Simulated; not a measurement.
**AlIn2N3: interstitial Li**

Aim: put interstitial Li into a supercell of AlIn2N3 (Cmc2_1 host), relax it, and see where its spin, its levels and any extra charge sit.

Method: DFT PBE, scalar-relativistic, plane waves, PAW.

## 1. The starting structure

The structure is orthorhombic, space group Cmc2_1 (No. 36). Conventional cell: a = 10.296 Å, b = 5.926 Å, c = 5.500 Å, α = 90.00°, β = 90.00°, γ = 90.00°. Al (site symmetry m) has 4 N at 1.90 to 1.92 Å in its first shell of neighbours. In (site symmetry 1) is surrounded by 4 N at 2.18 to 2.20 Å. N (site symmetry 1) is surrounded by 1 Al at 1.90 Å and 3 In at 2.18 to 2.20 Å. N (site symmetry m) has 2 Al at 1.91 to 1.92 Å and 2 In at 2.19 Å in its first shell of neighbours.

As a file:

```
Al In N
1.0
     5.14810    2.96287    5.50004
     5.14810   -2.96287   -5.50004
    -5.14810    8.88862   -5.50004
Al In N
8 16 24
Cartesian
  0.0000 9.8294 -0.0593
  0.0000 3.9036 -5.5593
  0.0000 3.9036 -0.0593
  5.1481 0.9408 -0.0593
  0.0000 7.9479 -2.8093
  0.0000 2.0221 -2.8093
  5.1481 4.9850 -2.8093
  5.1481 -0.9408 -2.8093
  1.6665 6.9542 -0.0708
  1.6665 6.9542 -5.5709
  1.6665 1.0285 -0.0708
  6.8146 3.9913 -0.0708
  -1.6665 6.9542 -5.5709
  3.4816 3.9913 -5.5709
  3.4816 3.9913 -0.0708
  8.6297 1.0285 -0.0708
  3.4816 7.8602 -2.8208
  -1.6665 4.8973 -2.8208
  3.4816 1.9344 -2.8208
  3.4816 1.9344 2.6792
  1.6665 4.8973 -8.3209
  1.6665 4.8973 -2.8208
  6.8146 1.9344 -2.8208
  6.8146 1.9344 2.6792
  1.5538 7.0045 -8.8791
  1.5538 7.0045 -3.3790
  6.7019 4.0417 -3.3790
  1.5538 1.0788 -3.3790
  -1.5538 7.0045 -8.8791
  -1.5538 7.0045 -3.3790
  3.5943 4.0417 -3.3790
  3.5943 4.0417 2.1210
  3.5943 7.8098 -0.6290
  3.5943 7.8098 -6.1290
  3.5943 1.8841 -0.6290
  3.5943 1.8841 -6.1290
  -3.5943 7.8098 -6.1290
  1.5538 4.8470 -6.1290
  1.5538 4.8470 -0.6290
  6.7019 1.8841 -0.6290
  0.0000 9.6670 -3.6451
  0.0000 3.7413 -3.6451
  5.1481 6.7041 -3.6451
  5.1481 0.7784 -3.6451
  0.0000 8.1102 -0.8950
  0.0000 8.1102 -6.3951
  0.0000 2.1845 -0.8950
  5.1481 5.1474 -0.8950
```

The runs take a perfect supercell of 48 atoms; the defect goes to fractional position (0.583, 0.917, 0.500).

## 2. The perfect supercell

input.yaml reads:

```yaml
crystal:
  lattice:
    - [5.148102, 2.962873, 5.500038]
    - [5.148102, -2.962873, -5.500038]
    - [-5.148102, 8.888619, -5.500038]
  atoms:
    - { symbol: Al, position: [0.826683, 0.005391, 0.832074] }
    - { symbol: Al, position: [0.076683, 0.505391, 0.582074] }
    - { symbol: Al, position: [0.326683, 0.005391, 0.332074] }
    - { symbol: Al, position: [0.576683, 0.505391, 0.082074] }
    - { symbol: Al, position: [0.542926, 0.255391, 0.798317] }
    - { symbol: Al, position: [0.042926, 0.255391, 0.298317] }
    - { symbol: Al, position: [0.792926, 0.755391, 0.548317] }
    - { symbol: Al, position: [0.292926, 0.755391, 0.048317] }
    - { symbol: In, position: [0.745415, 0.168294, 0.589999] }
    - { symbol: In, position: [0.495414, 0.668293, 0.839999] }
    - { symbol: In, position: [0.245414, 0.168293, 0.089999] }
    - { symbol: In, position: [0.995414, 0.668293, 0.339999] }
    - { symbol: In, position: [0.171707, 0.344586, 0.839999] }
    - { symbol: In, position: [0.421707, 0.844586, 0.589999] }
    - { symbol: In, position: [0.671707, 0.344586, 0.339999] }
    - { symbol: In, position: [0.921707, 0.844586, 0.089999] }
    - { symbol: In, position: [0.873148, 0.594586, 0.79144] }
    - { symbol: In, position: [0.123147, 0.094585, 0.54144] }
    - { symbol: In, position: [0.373148, 0.594586, 0.29144] }
    - { symbol: In, position: [0.623147, 0.094585, 0.04144] }
    - { symbol: In, position: [0.196855, 0.918293, 0.79144] }
    - { symbol: In, position: [0.446855, 0.418293, 0.54144] }
    - { symbol: In, position: [0.696855, 0.918293, 0.29144] }
    - { symbol: In, position: [0.946855, 0.418293, 0.04144] }
    - { symbol: "N", position: [0.338342, 0.958089, 0.994617] }
    - { symbol: "N", position: [0.588342, 0.458089, 0.744617] }
    - { symbol: "N", position: [0.838342, 0.958089, 0.494617] }
    - { symbol: "N", position: [0.088342, 0.458089, 0.244617] }
    - { symbol: "N", position: [0.036527, 0.656274, 0.994617] }
    - { symbol: "N", position: [0.286527, 0.156274, 0.744617] }
    - { symbol: "N", position: [0.536527, 0.656274, 0.494617] }
    - { symbol: "N", position: [0.786527, 0.156274, 0.244617] }
    - { symbol: "N", position: [0.979475, 0.406274, 0.687565] }
    - { symbol: "N", position: [0.729475, 0.906274, 0.937565] }
    - { symbol: "N", position: [0.479475, 0.406274, 0.187565] }
    - { symbol: "N", position: [0.229475, 0.906274, 0.437565] }
    - { symbol: "N", position: [0.031289, 0.208088, 0.937565] }
    - { symbol: "N", position: [0.28129, 0.708089, 0.687565] }
    - { symbol: "N", position: [0.53129, 0.208089, 0.437565] }
    - { symbol: "N", position: [0.78129, 0.708088, 0.187565] }
    - { symbol: "N", position: [0.649995, 0.331367, 0.981362] }
    - { symbol: "N", position: [0.149995, 0.331367, 0.481362] }
    - { symbol: "N", position: [0.899995, 0.831367, 0.731362] }
    - { symbol: "N", position: [0.399995, 0.831367, 0.231362] }
    - { symbol: "N", position: [0.643638, 0.081367, 0.725005] }
    - { symbol: "N", position: [0.393638, 0.581367, 0.975005] }
    - { symbol: "N", position: [0.143638, 0.081367, 0.225005] }
    - { symbol: "N", position: [0.893638, 0.581367, 0.475005] }
basis:
  ecutwfc: 420
  fft_grid_basis: typed
kpoints:
  mp_grid: { grid: [2, 2, 2] }
hamiltonian:
  xc: pbe
  pseudopotentials: { kind: paw }
scf:
  occupations: { method: gaussian, width: 0.05 }
output:
  forces: true
  stress: false
  eigenvalues: true
  bader: false
  write_density: true
  volumetric_format: npy
```

On the command line:

```console
$ dft run input.yaml --threads 4 --pin off --max-ram 10240MiB --backend cpu --events-out ev --progress --plain --runs-dir out
```

Log, shortened:

```text
Warning: the atoms were moved onto the symmetric positions of the space group found under crystal.symmetry.tolerance 1.0e-5 (fractional; no operation is sought that the atoms, as they stand in a round, miss by more than twice it, and no atom is moved by as much as it), and the run uses [...]
Warning: RAYON_NUM_THREADS=4 ignored (pool sized by the plan → 4); use --threads N
[...]
Pseudopotentials: kind: paw
Pseudopotential: Al, paw, valence charge 3, recommended cutoff 420 eV (normal), Al.paw
Pseudopotential: In, paw, valence charge 13, recommended cutoff 420 eV (normal), In.paw
Pseudopotential: N, paw, valence charge 5, recommended cutoff 420 eV (normal), N.paw
Functional definition: PBE
[...]
Crystal: 48 atoms, lattice volume = 671.144 Å³
[...]
SCF iter   1: F=—  HF=-103099.158896 eV  |F-HF|=—  |Δ(HF+E_count)|=         —  Δρ=1.98e-3  dr2=3.20e-2  ethr=1.77e-3  ⟨swp⟩=6.0  Hψ=5126  notcnv=0  defer=46
[...]
SCF iter   6: F=-103099.160601 eV  HF=-103099.160601 eV  |F-HF|=3.14e-8  |Δ(HF+E_count)|=   6.95e-7  Δρ=2.76e-6  dr2=5.72e-8  ethr=2.84e-11  ⟨swp⟩=9.3  Hψ=4794  notcnv=0
[...]
SCF converged after 6 iterations
Free energy (F): -103099.160601 eV
[...]
E sigma→0 (E₀):  -103099.160601 eV
Fermi energy:    9.016190 eV
[...]
--- Forces (eV/Å), atoms counted from 1 ---
  atom   1  Al     0.00000000    -0.00038462     0.00138264
  atom   2  Al     0.00000000    -0.00038462     0.00138264
  atom   3  Al     0.00000000    -0.00038462     0.00138264
  atom   4  Al     0.00000000    -0.00038462     0.00138264
  atom   5  Al    -0.00000000    -0.00276114     0.00161388
  atom   6  Al    -0.00000000    -0.00276114     0.00161388
  atom   7  Al    -0.00000000    -0.00276114     0.00161388
  atom   8  Al    -0.00000000    -0.00276114     0.00161388
[...]
--- Band table (eV; the first three rows and the last of 6) ---
[...]
```

Wall time 8.1 s (4 threads of Intel Xeon 6975P-C (Granite Rapids), shared host); peak memory 3.3 GiB.

## 3. Relaxing the defect cell

Atoms within 3.2 Å of the site are nudged at random by about 0.03 Å, and the nearest get small starting moments, so that symmetry and spin can break.

input.yaml reads:

```yaml
crystal:
  lattice:
    - [5.148102, 2.962873, 5.500038]
    - [5.148102, -2.962873, -5.500038]
    - [-5.148102, 8.888619, -5.500038]
  atoms:
    - { symbol: Al, position: [0.826683, 0.005391, 0.832074] }
    - { symbol: Al, position: [0.076683, 0.505391, 0.582074] }
    - { symbol: Al, position: [0.321280019, 0.0061687289, 0.3309469571] }
    - { symbol: Al, position: [0.576683, 0.505391, 0.082074] }
    - { symbol: Al, position: [0.542926, 0.255391, 0.798317] }
    - { symbol: Al, position: [0.042926, 0.255391, 0.298317] }
    - { symbol: Al, position: [0.7906228116, 0.7515851256, 0.5470564768] }
    - { symbol: Al, position: [0.292926, 0.755391, 0.048317] }
    - { symbol: In, position: [0.7452478917, 0.1693958173, 0.5919490295], spin: 0.5 }
    - { symbol: In, position: [0.495414, 0.668293, 0.839999] }
    - { symbol: In, position: [0.245414, 0.168293, 0.089999] }
    - { symbol: In, position: [0.995414, 0.668293, 0.339999] }
    - { symbol: In, position: [0.171707, 0.344586, 0.839999] }
    - { symbol: In, position: [0.4203115366, 0.8395223365, 0.5884221306], spin: 0.5 }
    - { symbol: In, position: [0.671707, 0.344586, 0.339999] }
    - { symbol: In, position: [0.921707, 0.844586, 0.089999] }
    - { symbol: In, position: [0.873148, 0.594586, 0.79144] }
    - { symbol: In, position: [0.123147, 0.094585, 0.54144] }
    - { symbol: In, position: [0.3734984665, 0.5926447878, 0.2931196882] }
    - { symbol: In, position: [0.623147, 0.094585, 0.04144] }
    - { symbol: In, position: [0.196855, 0.918293, 0.79144] }
    - { symbol: In, position: [0.446855, 0.418293, 0.54144] }
    - { symbol: In, position: [0.7003870008, 0.9205648804, 0.293588861] }
    - { symbol: In, position: [0.946855, 0.418293, 0.04144] }
    - { symbol: "N", position: [0.338342, 0.958089, 0.994617] }
    - { symbol: "N", position: [0.588342, 0.458089, 0.744617] }
    - { symbol: "N", position: [0.8360821844, 0.9534034459, 0.4906060519], spin: 0.5 }
    - { symbol: "N", position: [0.088342, 0.458089, 0.244617] }
    - { symbol: "N", position: [0.036527, 0.656274, 0.994617] }
    - { symbol: "N", position: [0.286527, 0.156274, 0.744617] }
    - { symbol: "N", position: [0.5321800058, 0.6594630569, 0.4940118723], spin: 0.5 }
    - { symbol: "N", position: [0.786527, 0.156274, 0.244617] }
    - { symbol: "N", position: [0.979475, 0.406274, 0.687565] }
    - { symbol: "N", position: [0.729475, 0.906274, 0.937565] }
    - { symbol: "N", position: [0.479475, 0.406274, 0.187565] }
    - { symbol: "N", position: [0.2267976752, 0.9049911831, 0.4381579976] }
    - { symbol: "N", position: [0.031289, 0.208088, 0.937565] }
    - { symbol: "N", position: [0.28129, 0.708089, 0.687565] }
    - { symbol: "N", position: [0.525528235, 0.2081197851, 0.4360040475] }
    - { symbol: "N", position: [0.78129, 0.708088, 0.187565] }
    - { symbol: "N", position: [0.649995, 0.331367, 0.981362] }
    - { symbol: "N", position: [0.149995, 0.331367, 0.481362] }
    - { symbol: "N", position: [0.899995, 0.831367, 0.731362] }
    - { symbol: "N", position: [0.4105391552, 0.835742843, 0.2316948528] }
    - { symbol: "N", position: [0.6527327882, 0.0786044604, 0.7290123891] }
    - { symbol: "N", position: [0.393638, 0.581367, 0.975005] }
    - { symbol: "N", position: [0.143638, 0.081367, 0.225005] }
    - { symbol: "N", position: [0.893638, 0.581367, 0.475005] }
    - { symbol: Li, position: [0.5823247084, 0.9138821879, 0.498670624], spin: 0.5 }
magnetization:
  spin_polarized: true
basis:
  ecutwfc: 420
  fft_grid_basis: typed
kpoints:
  mp_grid: { grid: [2, 2, 2] }
hamiltonian:
  xc: pbe
  pseudopotentials: { kind: paw }
scf:
  occupations: { method: gaussian, width: 0.05 }
output:
  forces: true
  stress: false
  eigenvalues: false
  bader: false
  write_density: false
  volumetric_format: npy
  populations: true
relax:
  adjacent_minimum: "off"
  max_steps: 30
  f_tol: 0.05
```

On the command line:

```console
$ dft run input.yaml --threads 4 --pin off --max-ram 10240MiB --backend cpu --events-out ev --progress --plain --runs-dir out
```

Log:

```text
settings of this run that can trade accuracy for cost: output.eigenvalues: false. Do not mix this run's numbers with those of runs without the same settings; the input reference describes each key
Warning: RAYON_NUM_THREADS=4 ignored (pool sized by the plan → 4); use --threads N
Engine: dft, x86_64-unknown-linux-gnu
[... 4 set-up lines as earlier in the session ...]
Pseudopotential: Li, paw, valence charge 3, recommended cutoff 420 eV (normal), Li.paw
[... 1 set-up line as earlier in the session ...]
  parameter kappa = 0.804
  parameter beta = 0.06672455060314922
  exchange = pbe_x(kappa = kappa, mu = beta*pi^2/3)
  correlation = pbe_c(beta = beta)
Crystal: 49 atoms, lattice volume = 671.144 Å³
Basis set: ecut = 420 eV, 13103 PW (Γ), exchange–correlation on 120×120×160 points (8 copies of the dense FFT grid, shifted against one another)
Bands: 228, of which v1, the nominal top of the filled ones, is band 178 counted from 1 (177 counted from 0)
Symmetry: 1 space group operations
Space group: P1 (ITA 1), of the structure as read, at distance tolerance 8.8e-5 Å
Magnetic group: BNS 1.1 (UNI 1), of the structure as read, at distance tolerance 8.8e-5 Å
k-points: 8
Non-local potential: Al, projectors of the file, l = 0: 2, l = 1: 2, l = 2: 1
Non-local potential: In, projectors of the file, l = 0: 2, l = 1: 2, l = 2: 2, l = 3: 2
Non-local potential: N, projectors of the file, l = 0: 2, l = 1: 2, l = 2: 1
Non-local potential: Li, projectors of the file, l = 0: 3, l = 1: 2, l = 2: 1
PAW form: soft (Blöchl's): semilocal exchange-correlation on the pseudo side does not see the compensation charge
PAW one-centre angular grid: Al, 110 points (default); XC on 64 Gauss nodes
PAW one-centre angular grid: In, 590 points (default); XC on 64 Gauss nodes
PAW one-centre angular grid: N, 110 points (default); XC on 64 Gauss nodes
PAW one-centre angular grid: Li, 110 points (default); XC on 64 Gauss nodes
Initial density: superposition of atomic densities (chi_scale 0.1, normalization cell, long waves kept (reshape's long-wave potential 0.17 eV rms))
Starting moments: Σ|m| = 2.5 μB on 5 of 49 sites
Initial wavefunctions: pseudopotential atomic-orbital guess
Functional: x = pbe(κ = 0.804, μ = 0.2195149727645171), c = pbe(β = 0.06672455060314922)
SCF iter   1: F=—  HF=-103318.161136 eV  |F-HF|=—  |Δ(HF+E_count)|=         —  Δρ=4.76e-2 (↑4.38e-2 ↓4.76e-2)  dr2=6.71e1  dr2_m=9.60e-1  M=0.322 μB ∫|m|=0.464 μB  β_m=0.30  ethr=3.10e-3  ⟨swp⟩=5.8  Hψ=13803  notcnv=0  defer=229
preconditioner: auto → Kerker (q_TF=auto, 2.454 Å⁻¹)  [metal: Δε(μ)=0.017 eV  Ē_g=14.925 eV  σ=0.050 eV  W_gap=0.19  n_scr=172 (ndim 8)  ℏωp=26.9 eV  f_vac=0.000  D(μ)=6.95/eV (n_scr^D=32)]
spin=Collinear: Kerker preconditioning applied to the charge; magnetization (m = ρ↑ − ρ↓) channel mixes plain (no charge-response kernel on spin).
SCF iter   2: F=—  HF=-103306.928813 eV  |F-HF|=—  |Δ(HF+E_count)|=    1.12e1  Δρ=2.93e-2 (↑2.65e-2 ↓2.93e-2)  dr2=2.44e1  dr2_m=4.87e-1  M=0.246 μB ∫|m|=0.370 μB  β_m=0.30  ethr=3.10e-3  ⟨swp⟩=2.0  Hψ=5307  notcnv=0  defer=709
SCF iter   3: F=—  HF=-103301.529602 eV  |F-HF|=—  |Δ(HF+E_count)|=    5.40e0  Δρ=1.54e-2 (↑1.46e-2 ↓1.54e-2)  dr2=4.16e0  dr2_m=2.51e-1  M=0.230 μB ∫|m|=0.327 μB  β_m=0.30  ethr=3.10e-3  ⟨swp⟩=3.0  Hψ=5899  notcnv=0  defer=709
SCF iter   4: F=—  HF=-103300.846055 eV  |F-HF|=—  |Δ(HF+E_count)|=   6.84e-1  Δρ=5.77e-3 (↑5.77e-3 ↓5.67e-3)  dr2=4.59e-1  dr2_m=1.30e-1  M=0.194 μB ∫|m|=0.275 μB  β_m=0.30  ethr=1.17e-3  ⟨swp⟩=3.4  Hψ=7143  notcnv=0  defer=707
SCF iter   5: F=—  HF=-103300.891110 eV  |F-HF|=—  |Δ(HF+E_count)|=   4.51e-2  Δρ=4.40e-3 (↑4.40e-3 ↓4.38e-3)  dr2=2.78e-1  dr2_m=6.79e-2  M=0.167 μB ∫|m|=0.234 μB  β_m=0.30  ethr=1.29e-4  ⟨swp⟩=1.9  Hψ=3009  notcnv=0  defer=707
[... 121 lines left out ...]
    - { symbol: In, position: [0.6231161695245133, 0.09498020086402409, 0.039937655592706095] }
    - { symbol: In, position: [0.19715728300409324, 0.9195580073925502, 0.7959211574054528] }
    - { symbol: In, position: [0.4468921069568284, 0.42296179881056617, 0.5421357933006334] }
    - { symbol: In, position: [0.7069690781710035, 0.9188438541159639, 0.2827603281821283] }
    - { symbol: In, position: [0.9447138503017191, 0.41659195463268495, 0.039951421932578904] }
    - { symbol: N, position: [0.34102358780082964, 0.9566201840129739, 0.9981499541433714] }
    - { symbol: N, position: [0.5896166568680072, 0.45912738729463165, 0.7445164736419525] }
    - { symbol: N, position: [0.8269813122630502, 0.9581072457349894, 0.4927444426464474] }
    - { symbol: N, position: [0.08351910944181296, 0.4558536095010185, 0.24311310313695417] }
    - { symbol: N, position: [0.04129610670098438, 0.6568949060201081, 0.9981645616705913] }
    - { symbol: N, position: [0.2851537080775449, 0.15468178242043146, 0.744520265982052] }
    - { symbol: N, position: [0.5343969167852511, 0.6655213494728768, 0.4927357344851305] }
    - { symbol: N, position: [0.7870276032818688, 0.15934752092650947, 0.24310168171593005] }
    - { symbol: N, position: [0.9860393249189083, 0.41270053251217476, 0.693223163427998] }
    - { symbol: N, position: [0.7298714104093573, 0.9057777238156662, 0.937894497799145] }
    - { symbol: N, position: [0.4822045745445982, 0.40051388002545746, 0.18695551650648823] }
    - { symbol: N, position: [0.23220098770846936, 0.9087022326657916, 0.44024912136130623] }
    - { symbol: N, position: [0.03186271990402795, 0.20779274851211915, 0.9379026948973421] }
    - { symbol: N, position: [0.2802797467312629, 0.7069449075557999, 0.6932192897394067] }
    - { symbol: N, position: [0.5313204791947433, 0.20780618094912676, 0.4402441883467258] }
    - { symbol: N, position: [0.7862039214169263, 0.7045090831265112, 0.18695614888103165] }
    - { symbol: N, position: [0.6490465118157752, 0.33106390262679386, 0.9803460862160955] }
    - { symbol: N, position: [0.14931539683597425, 0.3323173464953081, 0.4818769647733121] }
    - { symbol: N, position: [0.9004856517713979, 0.8322085385201743, 0.7329211566788363] }
    - { symbol: N, position: [0.40776184335010046, 0.833194150417208, 0.24118661470598196] }
    - { symbol: N, position: [0.6437369226082318, 0.08253522561394094, 0.7265175157106127] }
    - { symbol: N, position: [0.3970115632238805, 0.582827093420596, 0.9800764545512182] }
    - { symbol: N, position: [0.14073374980315656, 0.08290496435142367, 0.22386751159787505] }
    - { symbol: N, position: [0.8945834198227279, 0.5817128368264259, 0.47654627320172505] }
    - { symbol: Li, position: [0.5532836053679694, 0.8807113571692256, 0.4342302968122176] }
--- Löwdin populations: 49 sites ---
  site symbol       q [e]    m [muB]
     0     Al      1.9656     0.0000
     1     Al      1.9641    -0.0000
     2     Al      2.0246    -0.0000
     3     Al      1.9625     0.0000
     4     Al      1.9673     0.0000
     5     Al      1.9608    -0.0000
     6     Al      1.9973     0.0000
     7     Al      1.9719     0.0000
     8     In     12.1704    -0.0000
     9     In     12.1120    -0.0000
    10     In     12.1143    -0.0000
    11     In     12.1108    -0.0000
    12     In     12.1120    -0.0000
    13     In     12.1704    -0.0000
    14     In     12.1108    -0.0000
    15     In     12.1143    -0.0000
    16     In     12.1123    -0.0000
    17     In     12.1214    -0.0000
    18     In     12.1718     0.0000
    19     In     12.1078    -0.0000
    20     In     12.1123    -0.0000
    21     In     12.1214    -0.0000
    22     In     12.1718     0.0000
    23     In     12.1078    -0.0000
    24      N      5.8877    -0.0000
    25      N      5.8832    -0.0000
    26      N      5.9310    -0.0000
    27      N      5.8901    -0.0000
    28      N      5.8877    -0.0000
    29      N      5.8832    -0.0000
    30      N      5.9310    -0.0000
    31      N      5.8901    -0.0000
    32      N      5.8874     0.0000
    33      N      5.8866    -0.0000
    34      N      5.8872    -0.0000
    35      N      5.8861     0.0000
    36      N      5.8866    -0.0000
    37      N      5.8874     0.0000
    38      N      5.8861     0.0000
    39      N      5.8872    -0.0000
    40      N      5.9280    -0.0000
    41      N      5.9215    -0.0000
    42      N      5.9298    -0.0000
    43      N      5.9533    -0.0000
    44      N      5.9215    -0.0000
    45      N      5.9255    -0.0000
    46      N      5.9346    -0.0000
    47      N      5.9268    -0.0000
    48     Li      2.2098    -0.0000
  spilling = 0.003423 (of n_electrons = 355.000000)
settings of this run that can trade accuracy for cost: output.eigenvalues: false. Do not mix this run's numbers with those of runs without the same settings; the input reference describes each key
```

Run time: 2.3 min. Hardware: 4 threads of Intel Xeon 6975P-C (Granite Rapids), shared host; peak memory 4.3 GiB.

```
step  energy from step 1 (eV)  largest force component (eV/Å)
   1                    0.000                           3.842
   2                   -1.491                           1.494
   3                   -1.869                           1.001
   4                   -2.119                           0.481
   5                   -2.240                           0.152
   6                   -2.251                           0.016
```

[end of part 1 of 4]
